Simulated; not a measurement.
# C3O5: geometry at several levels

The task, for C3O5: geometry at several levels.

Program: an electronic-structure code. Level of theory: the levels named in each step. These are calculated values, not measurements.

**Experimental background.**

From “Weakly-bound clusters of atmospheric molecules: infrared spectra and structural calculations of (CO2)n-(CO)m-(N2)p, (n, m, p) = (2, 1, 0), (2, 0, 1), (1, 2, 0), (1, 0, 2), (1, 1, 1), (1, 3, 0), (1, 0, 3), (1, 2, 1), (1, 1, 2)”, 2022, arxiv:2202.13233, for the gas of C3O5: rotational constant 0.029511 ± 0.0000023 cm⁻¹.

The runs below are set against these values where they give the same quantity.

## Step 1: Starting point

Bond lengths: O1–C2 1.143 Å, C2–O3 1.144 Å, O4–C5 1.146 Å, C5–O6 1.142 Å, C7–O8 1.128 Å. Angles: O1–C2–O3 179.5°, O4–C5–O6 179.3°.

Structure file:

```xyz
8

O     2.1254    0.7324    1.1190
C     1.0167    0.7702    1.3958
O    -0.0908    0.8159    1.6789
O    -0.9350    0.1793   -1.0929
C    -1.9701    0.0447   -0.6201
O    -3.0069   -0.0888   -0.1613
C     1.1446   -1.4166   -0.6923
O     1.7638   -1.1869   -1.6063
```

## Step 2: A rough first relaxation, PBE-D4/def2-SVP

This run stands in another session on the same molecule. It ended at:

```xyz
8

O     1.9708    1.0462    1.0215
C     0.8937    0.8080    1.4221
O    -0.1831    0.5774    1.8316
O    -0.9902    0.6327   -1.1488
C    -1.9355    0.2056   -0.5942
O    -2.8844   -0.2201   -0.0533
C     1.2984   -1.5236   -0.7436
O     1.8780   -1.6763   -1.7145
```

## Step 3: Relaxation, r2SCAN-D4/def2-TZVPP

input.yaml reads:

```yaml
crystal:
  periodic: [false, false, false]
  atoms:
    - { symbol: O, position_ang: [1.97076287, 1.04620984, 1.02152292] }
    - { symbol: C, position_ang: [0.89371103, 0.80799807, 1.42205008] }
    - { symbol: O, position_ang: [-0.18306548, 0.57735986, 1.83160587] }
    - { symbol: O, position_ang: [-0.99018526, 0.63265686, -1.14877269] }
    - { symbol: C, position_ang: [-1.93546289, 0.20564594, -0.59424919] }
    - { symbol: O, position_ang: [-2.8844455, -0.22006431, -0.05326253] }
    - { symbol: C, position_ang: [1.29842485, -1.52356788, -0.74360656] }
    - { symbol: O, position_ang: [1.87795039, -1.67626837, -1.71448789] }
basis:
  gaussian: { orbitals: def2-TZVPP }
hamiltonian:
  xc: r2scan
  dispersion: d4
relax:
  f_tol: 0.002
  max_steps: 150
```

The run is started by

```
> dft run input.yaml --threads 4 --pin off --max-ram 10240MiB --backend cpu --events-out ev --progress --plain --runs-dir out
```

Log:

```text
Warning: RAYON_NUM_THREADS=4 ignored (pool sized by the plan → 4); use --threads N
The last accepted step is kept in <dir> (removed where the run ends without a failure and the disk answers)
Engine: dft, aarch64-unknown-linux-gnu
Functional definition: r2SCAN
  parameter k0 = 0.174
  parameter k1 = 0.065
  parameter a1 = 4.9479
  exchange = r2scan_x(k0 = k0, k1 = k1, a1 = a1)
  correlation = r2scan_c
1295 factors; their error is unknown
mean field evaluation 1: about -13336.7564 eV, gradient 8.0e1 eV
mean field evaluation 2: about -13313.2743 eV, gradient 1.4e2 eV
mean field evaluation 4: about -13345.7840 eV, gradient 1.4e1 eV
mean field evaluation 8: about -13346.0909 eV, gradient 6.1e-2 eV
mean field evaluation 16: about -13346.0909 eV, gradient 5.1e-4 eV
mean field -13346.09089796 eV, -490.4597941946 hartree, gradient 4.8e-5 eV, S^2 0.000000; 0 other end points of the search recorded, 0 dependent functions left out
the calculation of the forces begins
reference -13346.09090709 eV, -490.4597945301 hartree; 29, 29 occupied and 219, 219 virtual orbitals, 1295 factors
relax step   1: F+E_penalty+E_count = -13346.13560179 eV  Δ(F+E_penalty+E_count) = +0.000e0 eV  max|allowed force component| = 1.391e0 eV/Å  Δτ_max = 0.0000 Å  (33 SCF iters, accepted)
these checks for a lower state are left out or cut short: starts, cluster_reference, orbital_swaps, neighbouring_geometries, increment
1295 factors; their error is unknown
mean field -13346.07788317 eV, -490.4593159099 hartree, gradient 1.3e-5 eV, S^2 0.000000; 0 other end points of the search recorded, 0 dependent functions left out
the calculation of the forces begins
reference -13346.07789247 eV, -490.4593162516 hartree; 29, 29 occupied and 219, 219 virtual orbitals, 1295 factors
relax step   2: F+E_penalty+E_count = -13346.12204692 eV  Δ(F+E_penalty+E_count) = +1.355e-2 eV  max|allowed force component| = 3.081e0 eV/Å  Δτ_max = 0.1927 Å  (39 SCF iters, rejected (line search))
these checks for a lower state are left out or cut short: starts, cluster_reference, orbital_swaps, neighbouring_geometries, increment
1295 factors; their error is unknown
mean field evaluation 32: about -13346.1215 eV, gradient 4.4e-5 eV
mean field -13346.12145952 eV, -490.4609173115 hartree, gradient 1.3e-5 eV, S^2 0.000000; 0 other end points of the search recorded, 0 dependent functions left out
the calculation of the forces begins
reference -13346.12146870 eV, -490.4609176486 hartree; 29, 29 occupied and 219, 219 virtual orbitals, 1295 factors
relax step   3: F+E_penalty+E_count = -13346.16623379 eV  Δ(F+E_penalty+E_count) = -3.063e-2 eV  max|allowed force component| = 1.675e0 eV/Å  Δτ_max = 0.0926 Å  (39 SCF iters, accepted)
[... from here on, the SCF cycles and remarks between the steps are left out ...]
relax step   4: F+E_penalty+E_count = -13346.18221261 eV  Δ(F+E_penalty+E_count) = -1.598e-2 eV  max|allowed force component| = 1.490e-2 eV/Å  Δτ_max = 0.0305 Å  (35 SCF iters, accepted)
relax step   5: F+E_penalty+E_count = -13346.18307769 eV  Δ(F+E_penalty+E_count) = -8.651e-4 eV  max|allowed force component| = 1.716e-2 eV/Å  Δτ_max = 0.0518 Å  (32 SCF iters, accepted)
relax step   6: F+E_penalty+E_count = -13346.18101350 eV  Δ(F+E_penalty+E_count) = +2.064e-3 eV  max|allowed force component| = 4.298e-1 eV/Å  Δτ_max = 0.0658 Å  (32 SCF iters, rejected (line search))
relax step   7: F+E_penalty+E_count = -13346.18337850 eV  Δ(F+E_penalty+E_count) = -3.008e-4 eV  max|allowed force component| = 5.405e-2 eV/Å  Δτ_max = 0.0322 Å  (32 SCF iters, accepted)
relax step   8: F+E_penalty+E_count = -13346.18377341 eV  Δ(F+E_penalty+E_count) = -3.949e-4 eV  max|allowed force component| = 3.919e-3 eV/Å  Δτ_max = 0.0334 Å  (34 SCF iters, accepted)
relax step   9: F+E_penalty+E_count = -13346.16692749 eV  Δ(F+E_penalty+E_count) = +1.685e-2 eV  max|allowed force component| = 1.523e0 eV/Å  Δτ_max = 0.1426 Å  (39 SCF iters, rejected (line search))
relax step  10: F+E_penalty+E_count = -13346.18403303 eV  Δ(F+E_penalty+E_count) = -2.596e-4 eV  max|allowed force component| = 4.345e-3 eV/Å  Δτ_max = 0.0281 Å  (32 SCF iters, accepted)
relax step  11: F+E_penalty+E_count = -13346.18332872 eV  Δ(F+E_penalty+E_count) = +7.043e-4 eV  max|allowed force component| = 2.857e-1 eV/Å  Δτ_max = 0.0729 Å  (31 SCF iters, rejected (line search))
relax step  12: F+E_penalty+E_count = -13346.18408004 eV  Δ(F+E_penalty+E_count) = -4.700e-5 eV  max|allowed force component| = 5.040e-3 eV/Å  Δτ_max = 0.0077 Å  (34 SCF iters, accepted)
relax step  13: F+E_penalty+E_count = -13346.18427936 eV  Δ(F+E_penalty+E_count) = -1.993e-4 eV  max|allowed force component| = 4.153e-2 eV/Å  Δτ_max = 0.0366 Å  (33 SCF iters, accepted)
relax step  14: F+E_penalty+E_count = -13346.18403289 eV  Δ(F+E_penalty+E_count) = +2.465e-4 eV  max|allowed force component| = 2.173e-1 eV/Å  Δτ_max = 0.0537 Å  (32 SCF iters, rejected (line search))
relax step  15: F+E_penalty+E_count = -13346.18435564 eV  Δ(F+E_penalty+E_count) = -7.628e-5 eV  max|allowed force component| = 2.356e-2 eV/Å  Δτ_max = 0.0186 Å  (33 SCF iters, accepted)
relax step  16: F+E_penalty+E_count = -13346.18452673 eV  Δ(F+E_penalty+E_count) = -1.711e-4 eV  max|allowed force component| = 5.231e-2 eV/Å  Δτ_max = 0.0273 Å  (33 SCF iters, accepted)
relax step  17: F+E_penalty+E_count = -13346.18457169 eV  Δ(F+E_penalty+E_count) = -4.496e-5 eV  max|allowed force component| = 1.391e-1 eV/Å  Δτ_max = 0.0412 Å  (33 SCF iters, accepted)
relax step  18: F+E_penalty+E_count = -13346.18485298 eV  Δ(F+E_penalty+E_count) = -2.813e-4 eV  max|allowed force component| = 5.721e-2 eV/Å  Δτ_max = 0.0115 Å  (34 SCF iters, accepted)
relax step  19: F+E_penalty+E_count = -13346.18522794 eV  Δ(F+E_penalty+E_count) = -3.750e-4 eV  max|allowed force component| = 5.235e-3 eV/Å  Δτ_max = 0.0372 Å  (32 SCF iters, accepted)
relax step  20: F+E_penalty+E_count = -13346.18551239 eV  Δ(F+E_penalty+E_count) = -2.845e-4 eV  max|allowed force component| = 6.514e-2 eV/Å  Δτ_max = 0.0435 Å  (32 SCF iters, accepted)
relax step  21: F+E_penalty+E_count = -13346.18179821 eV  Δ(F+E_penalty+E_count) = +3.714e-3 eV  max|allowed force component| = 6.271e-1 eV/Å  Δτ_max = 0.0915 Å  (40 SCF iters, rejected (line search))
relax step  22: F+E_penalty+E_count = -13346.18576744 eV  Δ(F+E_penalty+E_count) = -2.550e-4 eV  max|allowed force component| = 3.237e-2 eV/Å  Δτ_max = 0.0227 Å  (33 SCF iters, accepted)
relax step  23: F+E_penalty+E_count = -13346.18574829 eV  Δ(F+E_penalty+E_count) = +1.915e-5 eV  max|allowed force component| = 2.050e-1 eV/Å  Δτ_max = 0.0977 Å  (31 SCF iters, rejected (line search))
relax step  24: F+E_penalty+E_count = -13346.18615128 eV  Δ(F+E_penalty+E_count) = -3.838e-4 eV  max|allowed force component| = 4.775e-2 eV/Å  Δτ_max = 0.0477 Å  (32 SCF iters, accepted)
relax step  25: F+E_penalty+E_count = -13346.18638435 eV  Δ(F+E_penalty+E_count) = -2.331e-4 eV  max|allowed force component| = 1.701e-1 eV/Å  Δτ_max = 0.0492 Å  (32 SCF iters, accepted)
relax step  26: F+E_penalty+E_count = -13346.18696770 eV  Δ(F+E_penalty+E_count) = -5.833e-4 eV  max|allowed force component| = 1.233e-1 eV/Å  Δτ_max = 0.0226 Å  (32 SCF iters, accepted)
relax step  27: F+E_penalty+E_count = -13346.18785974 eV  Δ(F+E_penalty+E_count) = -8.920e-4 eV  max|allowed force component| = 9.443e-3 eV/Å  Δτ_max = 0.0529 Å  (32 SCF iters, accepted)
relax step  28: F+E_penalty+E_count = -13346.18820427 eV  Δ(F+E_penalty+E_count) = -3.445e-4 eV  max|allowed force component| = 1.006e-1 eV/Å  Δτ_max = 0.0461 Å  (32 SCF iters, accepted)
relax step  29: F+E_penalty+E_count = -13346.18414414 eV  Δ(F+E_penalty+E_count) = +4.060e-3 eV  max|allowed force component| = 6.302e-1 eV/Å  Δτ_max = 0.0753 Å  (39 SCF iters, rejected (line search))
relax step  30: F+E_penalty+E_count = -13346.18894327 eV  Δ(F+E_penalty+E_count) = -7.390e-4 eV  max|allowed force component| = 1.182e-2 eV/Å  Δτ_max = 0.0377 Å  (32 SCF iters, accepted)
relax step  31: F+E_penalty+E_count = -13346.18921175 eV  Δ(F+E_penalty+E_count) = -2.685e-4 eV  max|allowed force component| = 9.199e-3 eV/Å  Δτ_max = 0.0297 Å  (32 SCF iters, accepted)
relax step  32: F+E_penalty+E_count = -13346.14423499 eV  Δ(F+E_penalty+E_count) = +4.498e-2 eV  max|allowed force component| = 1.889e0 eV/Å  Δτ_max = 0.1484 Å  (38 SCF iters, rejected (line search))
relax step  33: F+E_penalty+E_count = -13346.18940890 eV  Δ(F+E_penalty+E_count) = -1.971e-4 eV  max|allowed force component| = 4.114e-2 eV/Å  Δτ_max = 0.0236 Å  (33 SCF iters, accepted)
relax step  34: F+E_penalty+E_count = -13346.18829052 eV  Δ(F+E_penalty+E_count) = +1.118e-3 eV  max|allowed force component| = 3.036e-1 eV/Å  Δτ_max = 0.0727 Å  (31 SCF iters, rejected (line search))
relax step  35: F+E_penalty+E_count = -13346.18968146 eV  Δ(F+E_penalty+E_count) = -2.726e-4 eV  max|allowed force component| = 1.040e-2 eV/Å  Δτ_max = 0.0340 Å  (33 SCF iters, accepted)
relax step  36: F+E_penalty+E_count = -13346.18963984 eV  Δ(F+E_penalty+E_count) = +4.161e-5 eV  max|allowed force component| = 1.501e-1 eV/Å  Δτ_max = 0.0363 Å  (31 SCF iters, rejected (line search))
relax step  37: F+E_penalty+E_count = -13346.18981860 eV  Δ(F+E_penalty+E_count) = -1.371e-4 eV  max|allowed force component| = 3.085e-2 eV/Å  Δτ_max = 0.0177 Å  (34 SCF iters, accepted)
relax step  38: F+E_penalty+E_count = -13346.18991054 eV  Δ(F+E_penalty+E_count) = -9.193e-5 eV  max|allowed force component| = 6.821e-2 eV/Å  Δτ_max = 0.0186 Å  (32 SCF iters, accepted)
relax step  39: F+E_penalty+E_count = -13346.19001429 eV  Δ(F+E_penalty+E_count) = -1.038e-4 eV  max|allowed force component| = 6.763e-2 eV/Å  Δτ_max = 0.0205 Å  (32 SCF iters, accepted)
relax step  40: F+E_penalty+E_count = -13346.19012852 eV  Δ(F+E_penalty+E_count) = -1.142e-4 eV  max|allowed force component| = 7.672e-2 eV/Å  Δτ_max = 0.0233 Å  (33 SCF iters, accepted)
relax step  41: F+E_penalty+E_count = -13346.19009520 eV  Δ(F+E_penalty+E_count) = +3.332e-5 eV  max|allowed force component| = 1.308e-1 eV/Å  Δτ_max = 0.0372 Å  (31 SCF iters, rejected (line search))
relax step  42: F+E_penalty+E_count = -13346.19031132 eV  Δ(F+E_penalty+E_count) = -1.828e-4 eV  max|allowed force component| = 1.604e-2 eV/Å  Δτ_max = 0.0186 Å  (32 SCF iters, accepted)
relax step  43: F+E_penalty+E_count = -13346.19041875 eV  Δ(F+E_penalty+E_count) = -1.074e-4 eV  max|allowed force component| = 4.567e-2 eV/Å  Δτ_max = 0.0310 Å  (34 SCF iters, accepted)
relax step  44: F+E_penalty+E_count = -13346.19004905 eV  Δ(F+E_penalty+E_count) = +3.697e-4 eV  max|allowed force component| = 1.663e-1 eV/Å  Δτ_max = 0.0462 Å  (33 SCF iters, rejected (line search))
relax step  45: F+E_penalty+E_count = -13346.18965505 eV  Δ(F+E_penalty+E_count) = +7.637e-4 eV  max|allowed force component| = 2.011e-1 eV/Å  Δτ_max = 0.0231 Å  (33 SCF iters, rejected (line search))
relax step  46: F+E_penalty+E_count = -13346.19050211 eV  Δ(F+E_penalty+E_count) = -8.336e-5 eV  max|allowed force component| = 1.720e-3 eV/Å  Δτ_max = 0.0107 Å  (34 SCF iters, accepted)
relax step  47: F+E_penalty+E_count = -13346.19054855 eV  Δ(F+E_penalty+E_count) = -4.645e-5 eV  max|allowed force component| = 1.829e-2 eV/Å  Δτ_max = 0.0228 Å  (33 SCF iters, accepted)
relax step  48: F+E_penalty+E_count = -13346.19051853 eV  Δ(F+E_penalty+E_count) = +3.003e-5 eV  max|allowed force component| = 8.496e-2 eV/Å  Δτ_max = 0.0347 Å  (33 SCF iters, rejected (line search))
relax step  49: F+E_penalty+E_count = -13346.19005433 eV  Δ(F+E_penalty+E_count) = +4.942e-4 eV  max|allowed force component| = 1.476e-1 eV/Å  Δτ_max = 0.0174 Å  (34 SCF iters, rejected (line search))
relax step  50: F+E_penalty+E_count = -13346.19057979 eV  Δ(F+E_penalty+E_count) = -3.123e-5 eV  max|allowed force component| = 7.199e-4 eV/Å  Δτ_max = 0.0084 Å  (35 SCF iters, accepted)
relax step  51: F+E_penalty+E_count = -13346.19060569 eV  Δ(F+E_penalty+E_count) = -2.590e-5 eV  max|allowed force component| = 1.691e-2 eV/Å  Δτ_max = 0.0171 Å  (33 SCF iters, accepted)
relax step  52: F+E_penalty+E_count = -13346.19060446 eV  Δ(F+E_penalty+E_count) = +1.232e-6 eV  max|allowed force component| = 5.760e-2 eV/Å  Δτ_max = 0.0205 Å  (35 SCF iters, rejected (line search))
relax step  53: F+E_penalty+E_count = -13346.19062507 eV  Δ(F+E_penalty+E_count) = -1.938e-5 eV  max|allowed force component| = 2.067e-2 eV/Å  Δτ_max = 0.0099 Å  (33 SCF iters, accepted)
relax step  54: F+E_penalty+E_count = -13346.19064496 eV  Δ(F+E_penalty+E_count) = -1.989e-5 eV  max|allowed force component| = 3.248e-2 eV/Å  Δτ_max = 0.0130 Å  (33 SCF iters, accepted)
relax step  55: F+E_penalty+E_count = -13346.19065501 eV  Δ(F+E_penalty+E_count) = -1.005e-5 eV  max|allowed force component| = 5.297e-2 eV/Å  Δτ_max = 0.0164 Å  (33 SCF iters, accepted)
relax step  56: F+E_penalty+E_count = -13346.19067902 eV  Δ(F+E_penalty+E_count) = -2.401e-5 eV  max|allowed force component| = 3.873e-2 eV/Å  Δτ_max = 0.0063 Å  (34 SCF iters, accepted)
relax step  57: F+E_penalty+E_count = -13346.19069288 eV  Δ(F+E_penalty+E_count) = -1.386e-5 eV  max|allowed force component| = 4.117e-2 eV/Å  Δτ_max = 0.0092 Å  (35 SCF iters, accepted)
relax step  58: F+E_penalty+E_count = -13346.19072148 eV  Δ(F+E_penalty+E_count) = -2.860e-5 eV  max|allowed force component| = 7.479e-3 eV/Å  Δτ_max = 0.0089 Å  (33 SCF iters, accepted)
relax step  59: F+E_penalty+E_count = -13346.19072751 eV  Δ(F+E_penalty+E_count) = -6.035e-6 eV  max|allowed force component| = 3.067e-2 eV/Å  Δτ_max = 0.0176 Å  (33 SCF iters, accepted)
relax step  60: F+E_penalty+E_count = -13346.19073830 eV  Δ(F+E_penalty+E_count) = -1.079e-5 eV  max|allowed force component| = 7.281e-3 eV/Å  Δτ_max = 0.0009 Å  (36 SCF iters, accepted)
relax step  61: F+E_penalty+E_count = -13346.19074230 eV  Δ(F+E_penalty+E_count) = -3.998e-6 eV  max|allowed force component| = 1.893e-3 eV/Å  Δτ_max = 0.0036 Å  (35 SCF iters, accepted)
relax step  62: F+E_penalty+E_count = -13346.19074370 eV  Δ(F+E_penalty+E_count) = -1.396e-6 eV  max|allowed force component| = 2.539e-3 eV/Å  Δτ_max = 0.0087 Å  (35 SCF iters, accepted)
relax step  63: F+E_penalty+E_count = -13346.19074128 eV  Δ(F+E_penalty+E_count) = +2.420e-6 eV  max|allowed force component| = 3.412e-3 eV/Å  Δτ_max = 0.0074 Å  (34 SCF iters, rejected (line search))
relax step  64: F+E_penalty+E_count = -13346.19074545 eV  Δ(F+E_penalty+E_count) = -1.749e-6 eV  max|allowed force component| = 2.054e-3 eV/Å  Δτ_max = 0.0029 Å  (35 SCF iters, accepted)
these checks for a lower state are left out or cut short: starts, cluster_reference, orbital_swaps, neighbouring_geometries, increment
1295 factors; their error is unknown
mean field -13346.14519579 eV, -490.4617896033 hartree, gradient 1.2e-5 eV, S^2 0.000000; 0 other end points of the search recorded, 0 dependent functions left out
the calculation of the forces begins
reference -13346.14520466 eV, -490.4617899291 hartree; 29, 29 occupied and 219, 219 virtual orbitals, 1295 factors
relax step  65: F+E_penalty+E_count = -13346.19074593 eV  Δ(F+E_penalty+E_count) = -4.848e-7 eV  max|allowed force component| = 9.231e-4 eV/Å  Δτ_max = 0.0011 Å  (35 SCF iters, accepted)
1295 factors; their error is unknown
mean field evaluation 480: about -13346.1452 eV, gradient 1.2e-5 eV
mean field -13346.14519579 eV, -490.4617896033 hartree, gradient 1.2e-5 eV, S^2 0.000000; 1 other end points of the search recorded, 0 dependent functions left out
the calculation of the forces begins
reference -13346.14520466 eV, -490.4617899291 hartree; 29, 29 occupied and 219, 219 virtual orbitals, 1295 factors
Total energy: -13346.19075480 eV, -490.4634638658 hartree
Atom 0 at     1.817022     1.394777     0.925586 Å, force     0.000598    -0.000208    -0.000298 eV/Å
Atom 1 at     0.893033     0.889859     1.413884 Å, force    -0.000508     0.000673     0.000125 eV/Å
Atom 2 at    -0.027382     0.382820     1.911460 Å, force    -0.000105    -0.000529     0.000135 eV/Å
Atom 3 at    -1.203717     1.288295    -0.793531 Å, force     0.000188     0.000079     0.000056 eV/Å
Atom 4 at    -1.761136     0.282855    -0.619682 Å, force    -0.000278    -0.000084    -0.000090 eV/Å
Atom 5 at    -2.323067    -0.719172    -0.454382 Å, force     0.000016    -0.000005     0.000060 eV/Å
Atom 6 at     1.033702    -1.432156    -0.917828 Å, force    -0.000514     0.000923     0.000492 eV/Å
Atom 7 at     1.619235    -2.237307    -1.444707 Å, force     0.000604    -0.000850    -0.000480 eV/Å
Dipole moment:     0.038005    -0.052298    -0.034041 e Å
```

Run time: 4.3 min. Hardware: 4 threads of Arm Neoverse V1, shared host; peak memory 0.33 GiB.

Step by step:

| step | energy from step 1 (eV) | largest force component (eV/Å) |
| --- | --- | --- |
| 1 | 0.0000 | 1.3915 |
| 2 | 0.0136 | 3.0808 |
| 3 | -0.0306 | 1.6754 |
| 4 | -0.0466 | 0.0149 |
| 5 | -0.0475 | 0.0172 |
| 6 | -0.0454 | 0.4298 |
| 7 | -0.0478 | 0.0541 |
| 8 | -0.0482 | 0.0039 |
| 9 | -0.0313 | 1.5229 |
| 10 | -0.0484 | 0.0043 |
| 11 | -0.0477 | 0.2857 |
| 12 | -0.0485 | 0.0050 |
| 13 | -0.0487 | 0.0415 |
| 14 | -0.0484 | 0.2173 |
| 15 | -0.0488 | 0.0236 |
| 16 | -0.0489 | 0.0523 |
| 17 | -0.0490 | 0.1391 |
| 18 | -0.0493 | 0.0572 |
| 19 | -0.0496 | 0.0052 |
| 20 | -0.0499 | 0.0651 |
| 21 | -0.0462 | 0.6271 |
| 22 | -0.0502 | 0.0324 |
| 23 | -0.0501 | 0.2050 |
| 24 | -0.0505 | 0.0477 |
| 25 | -0.0508 | 0.1701 |
| 26 | -0.0514 | 0.1233 |
| 27 | -0.0523 | 0.0094 |
| 28 | -0.0526 | 0.1006 |
| 29 | -0.0485 | 0.6302 |
| 30 | -0.0533 | 0.0118 |
| 31 | -0.0536 | 0.0092 |
| 32 | -0.0086 | 1.8892 |
| 33 | -0.0538 | 0.0411 |
| 34 | -0.0527 | 0.3036 |
| 35 | -0.0541 | 0.0104 |
| 36 | -0.0540 | 0.1501 |
| 37 | -0.0542 | 0.0308 |
| 38 | -0.0543 | 0.0682 |
| 39 | -0.0544 | 0.0676 |
| 40 | -0.0545 | 0.0767 |
| 41 | -0.0545 | 0.1308 |
| 42 | -0.0547 | 0.0160 |
| 43 | -0.0548 | 0.0457 |
| 44 | -0.0544 | 0.1663 |
| 45 | -0.0541 | 0.2011 |
| 46 | -0.0549 | 0.0017 |
| 47 | -0.0549 | 0.0183 |
| 48 | -0.0549 | 0.0850 |
| 49 | -0.0545 | 0.1476 |
| 50 | -0.0550 | 0.0007 |
| 51 | -0.0550 | 0.0169 |
| 52 | -0.0550 | 0.0576 |
| 53 | -0.0550 | 0.0207 |
| 54 | -0.0550 | 0.0325 |
| 55 | -0.0551 | 0.0530 |
| 56 | -0.0551 | 0.0387 |
| 57 | -0.0551 | 0.0412 |
| 58 | -0.0551 | 0.0075 |
| 59 | -0.0551 | 0.0307 |
| 60 | -0.0551 | 0.0073 |
| 61 | -0.0551 | 0.0019 |
| 62 | -0.0551 | 0.0025 |
| 63 | -0.0551 | 0.0034 |
| 64 | -0.0551 | 0.0021 |
| 65 | -0.0551 | 0.0009 |

Step 1 is the start. Steps 2, 6, 9, 11, 14, 21, 23, 29 and more were tried and not accepted.

Before: Bond lengths: O1–C2 1.174 Å, C2–O3 1.175 Å, O4–C5 1.176 Å, C5–O6 1.172 Å, C7–O8 1.141 Å. Angles: O1–C2–O3 179.4°, O4–C5–O6 179.3°.

After: Bond lengths: O1–C2 1.161 Å, C2–O3 1.163 Å, O4–C5 1.163 Å, C5–O6 1.161 Å, C7–O8 1.126 Å. Angles: O1–C2–O3 179.5°, O4–C5–O6 179.5°.

(Continued in part 2 of 2.)
